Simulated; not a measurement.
# C₂H₈FNSi: single points with varied inputs

How do the results and run time of C₂H₈FNSi respond when the settings are drawn wide?

Computed with an electronic-structure code, Gaussian basis. Level: the settings change from run to run.

## 1. The relaxed structure

The structure was relaxed beforehand with PBE0-D4 in a triple-zeta def2 set.

SMILES `NCC[SiH2]F`, 13 atoms, charge 0, spin multiplicity 1.

Atoms are counted from 1 here; the program's logs count them from 0.

Bond lengths: N1–C2 1.455 Å, N1–H6 1.013 Å, N1–H7 1.013 Å, C2–C3 1.521 Å, C2–H8 1.095 Å, C2–H9 1.101 Å, C3–Si4 1.858 Å, C3–H10 1.097 Å, C3–H11 1.097 Å, Si4–F5 1.606 Å, Si4–H12 1.486 Å, Si4–H13 1.485 Å. Angles: C2–N1–H6 110.2°, C2–N1–H7 110.7°, H6–N1–H7 106.9°, N1–C2–C3 110.5°, N1–C2–H8 107.6°, N1–C2–H9 113.6°, C3–C2–H8 109.4°, C3–C2–H9 109.1°, H8–C2–H9 106.5°, C2–C3–Si4 114.8°, C2–C3–H10 110.2°, C2–C3–H11 109.3°, Si4–C3–H10 108.3°, Si4–C3–H11 107.7°, H10–C3–H11 106.1°, C3–Si4–F5 109.8°, C3–Si4–H12 111.3°, C3–Si4–H13 111.2° and more.

## 2. wB97X/6-31G*

Options: atoms shaken by 0.15 Å, a grid of angular degree 11, finite nuclei.

in.yaml

```yaml
crystal:
  periodic: [false, false, false]
  atoms:
    - {symbol: N, position_ang: [-0.238327, 1.786576, 1.303066]}
    - {symbol: C, position_ang: [-0.346872, 0.806480, 0.091462]}
    - {symbol: C, position_ang: [0.280600, -0.139798, 0.560366]}
    - {symbol: Si, position_ang: [0.228549, -1.607335, -1.086913]}
    - {symbol: F, position_ang: [0.334678, -0.553232, -2.378875]}
    - {symbol: H, position_ang: [0.420369, 2.053218, 1.270460]}
    - {symbol: H, position_ang: [-1.073225, 2.560113, 1.285347]}
    - {symbol: H, position_ang: [-1.566823, 0.397887, 0.283830]}
    - {symbol: H, position_ang: [-0.169976, 1.291828, -0.445341]}
    - {symbol: H, position_ang: [1.606033, -0.051372, 0.167709]}
    - {symbol: H, position_ang: [0.093035, -0.765495, 1.220094]}
    - {symbol: H, position_ang: [-0.818649, -2.247672, -1.022830]}
    - {symbol: H, position_ang: [1.391236, -2.570073, -0.656092]}
basis:
  gaussian: {orbitals: "6-31G*", final_grid: {core_spheres: 5, valence_spheres: 4, degree: 11}, nuclear_model: gaussian}
hamiltonian: {xc: {name: wB97X}}
output: {forces: true}
```

Command:

```bash
dft run in.yaml --threads 4 --pin off --events-out ev --progress --plain --max-ram 10444MiB
```

The log of the run:

```text
Functional definition: wB97X
  name "wB97X"
  cite "Chai & Head-Gordon, J. Chem. Phys. 128, 084106 (2008) doi:10.1063/1.2834918"
  cite "Becke, J. Chem. Phys. 107, 8554 (1997) doi:10.1063/1.475007"
  parameter omega = 0.3/bohr
  parameter cx = 0.157706
  parameter cx1 = 0.726479
  parameter cx2 = 1.04760
  parameter cx3 = -5.70635
  parameter cx4 = 13.2794
  parameter css1 = -4.33879
  parameter css2 = 18.2308
  parameter css3 = -31.7430
  parameter css4 = 17.2901
  parameter cos1 = 2.37031
  parameter cos2 = -11.3995
  parameter cos3 = 6.58405
  parameter cos4 = -3.78132
  # The coefficients of nought are those of the uniform gas.
  exchange = spin_sum(e_x_unif_sr(omega)*poly(b97_u_x, 1 - cx, cx1, cx2, cx3, cx4)) + cx*exact_x_sr(omega)
      + exact_x_lr(omega)
  correlation = spin_sum(e_c_pw_same_spin*poly(b97_u_same, 1, css1, css2, css3, css4))
      + integral(e_c_pw_opposite_spin*poly(b97_u_opposite, 1, cos1, cos2, cos3, cos4))
970 factors; integrals over basis functions are off by at most 1.1e-3 eV
271 factors; integrals over basis functions are off by at most 5.4e-6 eV
mean field evaluation 1: about -14263.1978 eV, gradient 6.2e1 eV
mean field evaluation 2: about -14263.4792 eV, gradient 6.4e1 eV
mean field evaluation 4: about -14271.4206 eV, gradient 2.3e0 eV
mean field evaluation 8: about -14271.6853 eV, gradient 1.7e-1 eV
mean field evaluation 16: about -14271.6855 eV, gradient 1.4e-4 eV
mean field -14271.68548109 eV, -524.4747677342 hartree, gradient 5.6e-5 eV, S^2 0.000000; 0 other end points of the search recorded, 0 dependent functions left out
the calculation of the forces begins
reference -14271.68544470 eV, -524.4747663968 hartree; 25, 25 occupied and 70, 70 virtual orbitals, 970 factors
Total energy: -14271.68544470 eV, -524.4747663968 hartree
Atom 0 at    -0.238327     1.786576     1.303066 Å, force   -41.313844   -13.047806     1.483501 eV/Å
Atom 1 at    -0.346872     0.806480     0.091462 Å, force   -20.861299   -10.121834    26.934076 eV/Å
Atom 2 at     0.280600    -0.139798     0.560366 Å, force    15.326259   -10.467979    -8.202612 eV/Å
Atom 3 at     0.228549    -1.607335    -1.086913 Å, force     8.336441     6.511775     2.142603 eV/Å
Atom 4 at     0.334678    -0.553232    -2.378875 Å, force    -0.016972    -1.592939     0.803549 eV/Å
Atom 5 at     0.420369     2.053218     1.270460 Å, force    37.512674    16.050048    -1.654356 eV/Å
Atom 6 at    -1.073225     2.560113     1.285347 Å, force     3.207659    -2.252734    -0.009442 eV/Å
Atom 7 at    -1.566823     0.397887     0.283830 Å, force     2.803105     1.930024    -1.570033 eV/Å
Atom 8 at    -0.169976     1.291828    -0.445341 Å, force     8.292638    21.847141   -28.156148 eV/Å
Atom 9 at     1.606033    -0.051372     0.167709 Å, force    -3.333617    -0.118963     2.271110 eV/Å
Atom 10 at     0.093035    -0.765495     1.220094 Å, force    -1.711487    -5.057940     7.421680 eV/Å
Atom 11 at    -0.818649    -2.247672    -1.022830 Å, force    -7.554712    -4.450776    -0.279155 eV/Å
Atom 12 at     1.391236    -2.570073    -0.656092 Å, force    -0.686844     0.771983    -1.184771 eV/Å
Dipole moment:    -0.110955    -0.192784    -0.163742 e Å
```

Wall time 0.95 s (4 threads of Arm Neoverse V2, shared host).

Largest force 43.351 eV/Å, dipole 1.33 D.

## 3. B2GP-PLYP/cc-pVTZ-DK

This run has charge -1, multiplicity 2, a point charge of 2.00 e beside it.

in.yaml

```yaml
crystal:
  periodic: [false, false, false]
  atoms:
    - {symbol: N, position_ang: [-0.392935, 1.653258, 1.376537]}
    - {symbol: C, position_ang: [-0.507825, 0.803946, 0.200163]}
    - {symbol: C, position_ang: [0.447970, -0.375274, 0.298816]}
    - {symbol: Si, position_ang: [0.290391, -1.623243, -1.069206]}
    - {symbol: F, position_ang: [0.633818, -0.932024, -2.477628]}
    - {symbol: H, position_ang: [0.539589, 2.045731, 1.434442]}
    - {symbol: H, position_ang: [-1.036801, 2.432846, 1.318515]}
    - {symbol: H, position_ang: [-1.538052, 0.434658, 0.158192]}
    - {symbol: H, position_ang: [-0.328110, 1.335081, -0.747189]}
    - {symbol: H, position_ang: [1.486318, -0.021144, 0.323413]}
    - {symbol: H, position_ang: [0.281523, -0.898139, 1.249224]}
    - {symbol: H, position_ang: [-1.098102, -2.143197, -1.168173]}
    - {symbol: H, position_ang: [1.242416, -2.747201, -0.882404]}
basis:
  gaussian: {orbitals: cc-pVTZ-DK, point_charges: [{charge: 2.00, position_ang: [5.138, -0.083, 0.711]}]}
total_charge: -1
magnetization: {spin_polarized: true, initial_magnetization: 1}
hamiltonian: {xc: {name: B2GP-PLYP}}
```

Same command.

The log of the run:

```text
Functional definition: B2GP-PLYP
  name "B2GP-PLYP"
  cite "Karton, Tarnopolsky, Lamère, Schatz & Martin, J. Phys. Chem. A 112, 12868 (2008) doi:10.1021/jp801805p"
  cite "Becke, Phys. Rev. A 38, 3098 (1988) doi:10.1103/PhysRevA.38.3098"
  cite "Lee, Yang & Parr, Phys. Rev. B 37, 785 (1988) doi:10.1103/PhysRevB.37.785"
  parameter a = 0.65
  parameter c = 0.36
  exchange = (1 - a)*b88_x + a*exact_x
  correlation = (1 - c)*lyp_c + c*(mp2_os + mp2_ss)
1518 factors; integrals over basis functions are off by at most 1.2e-3 eV
mean field evaluation 1: about -14294.6133 eV, gradient 2.6e1 eV
mean field evaluation 2: about -14294.9081 eV, gradient 2.6e1 eV
mean field evaluation 4: about -14298.2311 eV, gradient 2.7e0 eV
mean field evaluation 8: about -14298.2849 eV, gradient 2.5e-1 eV
mean field evaluation 16: about -14298.2858 eV, gradient 8.4e-4 eV
a density is far from that of the atoms, so the factors are made again for it
1591 factors; integrals over basis functions are off by at most 1.1e-3 eV
mean field evaluation 32: about -14298.2852 eV, gradient 2.9e-6 eV
mean field -14298.28524199 eV, -525.4522909172 hartree, gradient 2.9e-6 eV, S^2 0.751265; 1 other end points of the search recorded, 0 dependent functions left out
9 core orbitals not correlated: weight in the atoms' cores, before any rotation towards them, 1.000 or more for the frozen orbitals, at most 0.000 for the correlated occupied ones
reference -14298.28537653 eV, -525.4522958614 hartree; 17, 16 occupied and 240, 241 virtual orbitals, 1591 factors
second order -29.59442915 eV of doubles, -0.00000000 eV of singles
Total energy: -14308.93937102 eV, -525.8438229376 hartree
Relativity: scalar
```

Wall time 18 s (4 threads of Arm Neoverse V2, shared host); peak memory 0.88 GiB.

⟨S²⟩ 0.751.

## 4. B3LYP/cc-pVTZ

Set apart from the defaults: D3(BJ) with three-body dispersion.

Changes to in.yaml since step 3:

```diff
@@ -17,5 +17,3 @@
 basis:
-  gaussian: {orbitals: cc-pVTZ-DK, point_charges: [{charge: 2.00, position_ang: [5.138, -0.083, 0.711]}]}
-total_charge: -1
-magnetization: {spin_polarized: true, initial_magnetization: 1}
-hamiltonian: {xc: {name: B2GP-PLYP}}
+  gaussian: {orbitals: cc-pVTZ}
+hamiltonian: {xc: {name: B3LYP}, dispersion: d3bjatm}
```

Launched as before.

The log of the run:

```text
Functional definition: B3LYP
  name "B3LYP"
  cite "Stephens, Devlin, Chabalowski & Frisch, J. Phys. Chem. 98, 11623 (1994) doi:10.1021/j100096a001"
  cite "Becke, Phys. Rev. A 38, 3098 (1988) doi:10.1103/PhysRevA.38.3098"
  cite "Lee, Yang & Parr, Phys. Rev. B 37, 785 (1988) doi:10.1103/PhysRevB.37.785"
  cite "Vosko, Wilk & Nusair, Can. J. Phys. 58, 1200 (1980) doi:10.1139/p80-159"
  parameter a0 = 0.2
  parameter ax = 0.72
  parameter ac = 0.81
  exchange = (1 - a0 - ax)*slater_x + ax*b88_x + a0*exact_x
  correlation = (1 - ac)*vwn_rpa_c + ac*lyp_c
1413 factors; their error is unknown
mean field evaluation 1: about -14282.7592 eV, gradient 7.6e1 eV
mean field evaluation 2: about -14269.5298 eV, gradient 1.1e2 eV
mean field evaluation 4: about -14294.1308 eV, gradient 4.5e0 eV
mean field evaluation 8: about -14294.1686 eV, gradient 8.7e-2 eV
mean field evaluation 16: about -14294.1737 eV, gradient 3.2e-5 eV
mean field -14294.17371513 eV, -525.3011950919 hartree, gradient 3.2e-5 eV, S^2 0.000000; 0 other end points of the search recorded, 0 dependent functions left out
reference -14294.17399034 eV, -525.3012052057 hartree; 25, 25 occupied and 241, 241 virtual orbitals, 1413 factors
Total energy: -14294.61488119 eV, -525.3174076459 hartree
```

Wall time 2.3 s (4 threads of Arm Neoverse V2, shared host); peak memory 0.53 GiB.

## 5. RPA/ANO-RCC-VTZP

Set apart from the defaults: unrestricted orbitals, atoms shaken by 0.08 Å, a grid of angular degree 11.

in.yaml

```yaml
crystal:
  periodic: [false, false, false]
  atoms:
    - {symbol: N, position_ang: [-0.433466, 1.652147, 1.543117]}
    - {symbol: C, position_ang: [-0.454979, 0.893198, 0.174725]}
    - {symbol: C, position_ang: [0.265184, -0.476857, 0.072194]}
    - {symbol: Si, position_ang: [0.177431, -1.458748, -1.073097]}
    - {symbol: F, position_ang: [0.735268, -0.846897, -2.416677]}
    - {symbol: H, position_ang: [0.444357, 2.163139, 1.374222]}
    - {symbol: H, position_ang: [-0.945874, 2.526979, 1.256694]}
    - {symbol: H, position_ang: [-1.590351, 0.344441, 0.157202]}
    - {symbol: H, position_ang: [-0.268120, 1.327298, -0.774279]}
    - {symbol: H, position_ang: [1.566191, 0.070328, 0.283006]}
    - {symbol: H, position_ang: [0.188530, -0.873389, 1.227895]}
    - {symbol: H, position_ang: [-1.050265, -2.232876, -1.264186]}
    - {symbol: H, position_ang: [1.245233, -2.639667, -0.994042]}
basis:
  gaussian: {orbitals: ANO-RCC-VTZP, final_grid: {core_spheres: 5, valence_spheres: 4, degree: 11}}
magnetization: {spin_polarized: true, initial_magnetization: 0}
hamiltonian: {xc: {name: HF}}
correlation: {method: rpa}
```

Same command.

The log of the run:

```text
Functional definition: HF
  name "HF"
  cite "Fock, Z. Phys. 61, 126 (1930) doi:10.1007/BF01340294"
  parent pbe
  exchange = exact_x
  correlation = 0
1530 factors; integrals over basis functions are off by at most 1.0e-3 eV
mean field evaluation 1: about -14252.7306 eV, gradient 2.9e1 eV
mean field evaluation 2: about -14252.8756 eV, gradient 2.9e1 eV
mean field evaluation 4: about -14256.9788 eV, gradient 2.9e0 eV
mean field evaluation 8: about -14257.0530 eV, gradient 2.7e-1 eV
mean field -14257.05370518 eV, -523.9370598873 hartree, gradient 1.0e-6 eV, S^2 0.000000; 0 other end points of the search recorded, 0 dependent functions left out
9 core orbitals not correlated: weight in the atoms' cores, before any rotation towards them, 1.000 or more for the frozen orbitals, at most 0.000 for the correlated occupied ones
reference -14257.05370518 eV, -523.9370598873 hartree; 16, 16 occupied and 241, 241 virtual orbitals, 1530 factors
Total energy: -14288.75262485 eV, -525.1019736987 hartree
Relativity: scalar
```

Wall time 11 s (4 threads of Arm Neoverse V2, shared host); peak memory 0.97 GiB.

⟨S²⟩ 0.000.

## 6. LC-wPBE/6-31++G**

in.yaml

```yaml
crystal:
  periodic: [false, false, false]
  atoms:
    - {symbol: N, position_ang: [-0.392935, 1.653258, 1.376537]}
    - {symbol: C, position_ang: [-0.507825, 0.803946, 0.200163]}
    - {symbol: C, position_ang: [0.447970, -0.375274, 0.298816]}
    - {symbol: Si, position_ang: [0.290391, -1.623243, -1.069206]}
    - {symbol: F, position_ang: [0.633818, -0.932024, -2.477628]}
    - {symbol: H, position_ang: [0.539589, 2.045731, 1.434442]}
    - {symbol: H, position_ang: [-1.036801, 2.432846, 1.318515]}
    - {symbol: H, position_ang: [-1.538052, 0.434658, 0.158192]}
    - {symbol: H, position_ang: [-0.328110, 1.335081, -0.747189]}
    - {symbol: H, position_ang: [1.486318, -0.021144, 0.323413]}
    - {symbol: H, position_ang: [0.281523, -0.898139, 1.249224]}
    - {symbol: H, position_ang: [-1.098102, -2.143197, -1.168173]}
    - {symbol: H, position_ang: [1.242416, -2.747201, -0.882404]}
basis:
  gaussian: {orbitals: "6-31++G**"}
hamiltonian: {xc: {name: LC-wPBE}}
output: {forces: true}
```

Launched as before.

The log of the run:

```text
Functional definition: LC-wPBE
  name "LC-wPBE"
  cite "Vydrov & Scuseria, J. Chem. Phys. 125, 234109 (2006) doi:10.1063/1.2409292"
  cite "Heyd & Scuseria, J. Chem. Phys. 120, 7274 (2004) doi:10.1063/1.1668634"
  cite "Ernzerhof & Perdew, J. Chem. Phys. 109, 3313 (1998) doi:10.1063/1.476928"
  cite "Perdew, Burke & Ernzerhof, Phys. Rev. Lett. 77, 3865 (1996) doi:10.1103/PhysRevLett.77.3865"
  parent pbe
  parameter omega = 0.4/bohr
  exchange = pbe_x_sr(omega) + exact_x_lr(omega)
  correlation = pbe_c
1475 factors; their error is unknown
539 factors; integrals over basis functions are off by at most 2.2e-5 eV
mean field evaluation 1: about -14277.4991 eV, gradient 5.9e1 eV
mean field evaluation 2: about -14279.5871 eV, gradient 5.3e1 eV
mean field evaluation 4: about -14284.6423 eV, gradient 2.7e0 eV
mean field evaluation 8: about -14284.6608 eV, gradient 3.1e-2 eV
mean field evaluation 16: about -14284.5844 eV, gradient 8.0e-5 eV
mean field -14284.58442437 eV, -524.9487951567 hartree, gradient 3.3e-5 eV, S^2 0.000000; 0 other end points of the search recorded, 0 dependent functions left out
the calculation of the forces begins
reference -14284.58442439 eV, -524.9487951573 hartree; 25, 25 occupied and 122, 122 virtual orbitals, 1475 factors
Total energy: -14284.58442439 eV, -524.9487951573 hartree
Atom 0 at    -0.392935     1.653258     1.376537 Å, force     0.039943     0.108252    -0.081628 eV/Å
Atom 1 at    -0.507825     0.803946     0.200163 Å, force    -0.085618    -0.069556    -0.077425 eV/Å
Atom 2 at     0.447970    -0.375274     0.298816 Å, force     0.077304    -0.059594     0.036465 eV/Å
Atom 3 at     0.290391    -1.623243    -1.069206 Å, force    -0.223867    -0.512756     0.755357 eV/Å
Atom 4 at     0.633818    -0.932024    -2.477628 Å, force     0.199842     0.403064    -0.808390 eV/Å
Atom 5 at     0.539589     2.045731     1.434442 Å, force     0.046905    -0.001056     0.058596 eV/Å
Atom 6 at    -1.036801     2.432846     1.318515 Å, force    -0.058899     0.009466     0.056883 eV/Å
Atom 7 at    -1.538052     0.434658     0.158192 Å, force    -0.015134    -0.001431     0.010334 eV/Å
Atom 8 at    -0.328110     1.335081    -0.747189 Å, force     0.010789     0.040698     0.033947 eV/Å
Atom 9 at     1.486318    -0.021144     0.323413 Å, force     0.003196     0.007400     0.009413 eV/Å
Atom 10 at     0.281523    -0.898139     1.249224 Å, force    -0.008594     0.022841     0.011108 eV/Å
Atom 11 at    -1.098102    -2.143197    -1.168173 Å, force     0.041033     0.014769     0.000513 eV/Å
Atom 12 at     1.242416    -2.747201    -0.882404 Å, force    -0.026900     0.037903    -0.005173 eV/Å
Dipole moment:     0.008248     0.173343     0.149122 e Å
```

Run time: 1.9 s. Hardware: 4 threads of Arm Neoverse V2, shared host; peak memory 0.28 GiB.

Largest force 0.940 eV/Å, dipole 1.10 D.

## 7. PBE-QIDH/aug-cc-pVTZ

Options: relativity set to scalar.

Changes to in.yaml since step 6:

```diff
@@ -17,4 +17,4 @@
 basis:
-  gaussian: {orbitals: "6-31++G**"}
-hamiltonian: {xc: {name: LC-wPBE}}
+  gaussian: {orbitals: aug-cc-pVTZ}
+hamiltonian: {xc: {name: PBE-QIDH}, pseudopotentials: {relativity: scalar}}
 output: {forces: true}
```

Launched as before.

The log of the run:

```text
Functional definition: PBE-QIDH
  name "PBE-QIDH"
  cite "Brémond, Sancho-García, Pérez-Jiménez & Adamo, J. Chem. Phys. 141, 031101 (2014) doi:10.1063/1.4890314"
  cite "Perdew, Burke & Ernzerhof, Phys. Rev. Lett. 77, 3865 (1996) doi:10.1103/PhysRevLett.77.3865"
  parameter a = 3^(-1/3)
  parameter c = 1/3
  exchange = (1 - a)*pbe_x + a*exact_x
  correlation = (1 - c)*pbe_c + c*(mp2_os + mp2_ss)
2357 factors; integrals over basis functions are off by at most 1.3e-3 eV
mean field evaluation 1: about -14282.8154 eV, gradient 5.5e1 eV
mean field evaluation 2: about -14282.9115 eV, gradient 5.5e1 eV
mean field evaluation 4: about -14289.0790 eV, gradient 3.5e0 eV
mean field evaluation 8: about -14289.1147 eV, gradient 3.3e-1 eV
mean field evaluation 16: about -14289.1149 eV, gradient 1.6e-4 eV
mean field -14289.11489103 eV, -525.1152867355 hartree, gradient 8.8e-6 eV, S^2 0.000000; 0 other end points of the search recorded, 0 dependent functions left out
9 core orbitals not correlated: weight in the atoms' cores, before any rotation towards them, 1.000 or more for the frozen orbitals, at most 0.000 for the correlated occupied ones
reference -14289.11491046 eV, -525.1152874495 hartree; 16, 16 occupied and 393, 393 virtual orbitals, 2357 factors
second order -29.28360481 eV of doubles, -0.00000000 eV of singles
the calculation of the forces begins
Total energy: -14298.87611207 eV, -525.4740049921 hartree
Relativity: scalar
Atom 0 at    -0.392935     1.653258     1.376537 Å, force     0.064368     0.162048    -0.094626 eV/Å
Atom 1 at    -0.507825     0.803946     0.200163 Å, force    -0.073996    -0.038289    -0.139870 eV/Å
Atom 2 at     0.447970    -0.375274     0.298816 Å, force     0.073803     0.054174     0.141270 eV/Å
Atom 3 at     0.290391    -1.623243    -1.069206 Å, force    -0.052983    -0.133704     0.058638 eV/Å
Atom 4 at     0.633818    -0.932024    -2.477628 Å, force     0.002781     0.007260     0.004595 eV/Å
Atom 5 at     0.539589     2.045731     1.434442 Å, force    -0.214419    -0.077622    -0.019370 eV/Å
Atom 6 at    -1.036801     2.432846     1.318515 Å, force     0.154330    -0.163937     0.009598 eV/Å
Atom 7 at    -1.538052     0.434658     0.158192 Å, force     0.182063     0.064667     0.024216 eV/Å
Atom 8 at    -0.328110     1.335081    -0.747189 Å, force    -0.022020    -0.086146     0.200848 eV/Å
Atom 9 at     1.486318    -0.021144     0.323413 Å, force    -0.173401    -0.044375    -0.007967 eV/Å
Atom 10 at     0.281523    -0.898139     1.249224 Å, force     0.017496     0.089544    -0.157939 eV/Å
Atom 11 at    -1.098102    -2.143197    -1.168173 Å, force     0.134692     0.053615     0.004473 eV/Å
Atom 12 at     1.242416    -2.747201    -0.882404 Å, force    -0.092714     0.112767    -0.023866 eV/Å
Dipole moment:     0.002033     0.171352     0.160587 e Å
```

Run time: 51 s. Hardware: 4 threads of Arm Neoverse V2, shared host; peak memory 2.4 GiB.

Largest force 0.229 eV/Å, dipole 1.13 D.

## 8. CAM-B3LYP/x2c-TZVPPall

Set apart from the defaults: multiplicity 3, D3(BJ) dispersion, the search for lower states set to light.

Changes to in.yaml since step 7:

```diff
@@ -17,4 +17,5 @@
 basis:
-  gaussian: {orbitals: aug-cc-pVTZ}
-hamiltonian: {xc: {name: PBE-QIDH}, pseudopotentials: {relativity: scalar}}
-output: {forces: true}
+  gaussian: {orbitals: x2c-TZVPPall}
+magnetization: {spin_polarized: true, initial_magnetization: 2}
+hamiltonian: {xc: {name: CAM-B3LYP}, dispersion: d3bj}
+scf: {lower_state_search: light}
```

Launched as before.

The log of the run:

```text
Functional definition: CAM-B3LYP
  name "CAM-B3LYP"
  cite "Yanai, Tew & Handy, Chem. Phys. Lett. 393, 51 (2004) doi:10.1016/j.cplett.2004.06.011"
  cite "Iikura, Tsuneda, Yanai & Hirao, J. Chem. Phys. 115, 3540 (2001) doi:10.1063/1.1383587"
  cite "Becke, Phys. Rev. A 38, 3098 (1988) doi:10.1103/PhysRevA.38.3098"
  cite "Lee, Yang & Parr, Phys. Rev. B 37, 785 (1988) doi:10.1103/PhysRevB.37.785"
  cite "Vosko, Wilk & Nusair, Can. J. Phys. 58, 1200 (1980) doi:10.1139/p80-159"
  parameter alpha = 0.19
  parameter beta = 0.46
  parameter omega = 0.33/bohr
  parameter ac = 0.81
  # Exact exchange under (alpha + beta erf(omega r))/r, Becke's under what is left of 1/r.
  exchange = (1 - alpha - beta)*b88_x + beta*b88_x_sr(omega) + alpha*exact_x + beta*exact_x_lr(omega)
  correlation = (1 - ac)*vwn5_c + ac*lyp_c
1445 factors; their error is unknown
375 factors; integrals over basis functions are off by at most 1.2e-5 eV
mean field evaluation 1: about -14295.8126 eV, gradient 4.5e1 eV
mean field evaluation 2: about -14290.5806 eV, gradient 5.7e1 eV
mean field evaluation 4: about -14303.9590 eV, gradient 8.0e0 eV
mean field evaluation 8: about -14304.2901 eV, gradient 3.9e-1 eV
mean field evaluation 16: about -14304.8408 eV, gradient 1.9e0 eV
mean field evaluation 32: about -14305.5633 eV, gradient 2.1e0 eV
mean field -14305.70474432 eV, -525.7249525989 hartree, gradient 2.1e-5 eV, S^2 2.004035; 4 other end points of the search recorded, 0 dependent functions left out
reference -14305.70488094 eV, -525.7249576196 hartree; 26, 24 occupied and 252, 254 virtual orbitals, 1445 factors
Total energy: -14305.90191180 eV, -525.7321983700 hartree
Relativity: scalar
```

Run time: 13 s. Hardware: 4 threads of Arm Neoverse V2, shared host; peak memory 1.1 GiB.

⟨S²⟩ 2.004.

(Continued in part 2 of 2.)
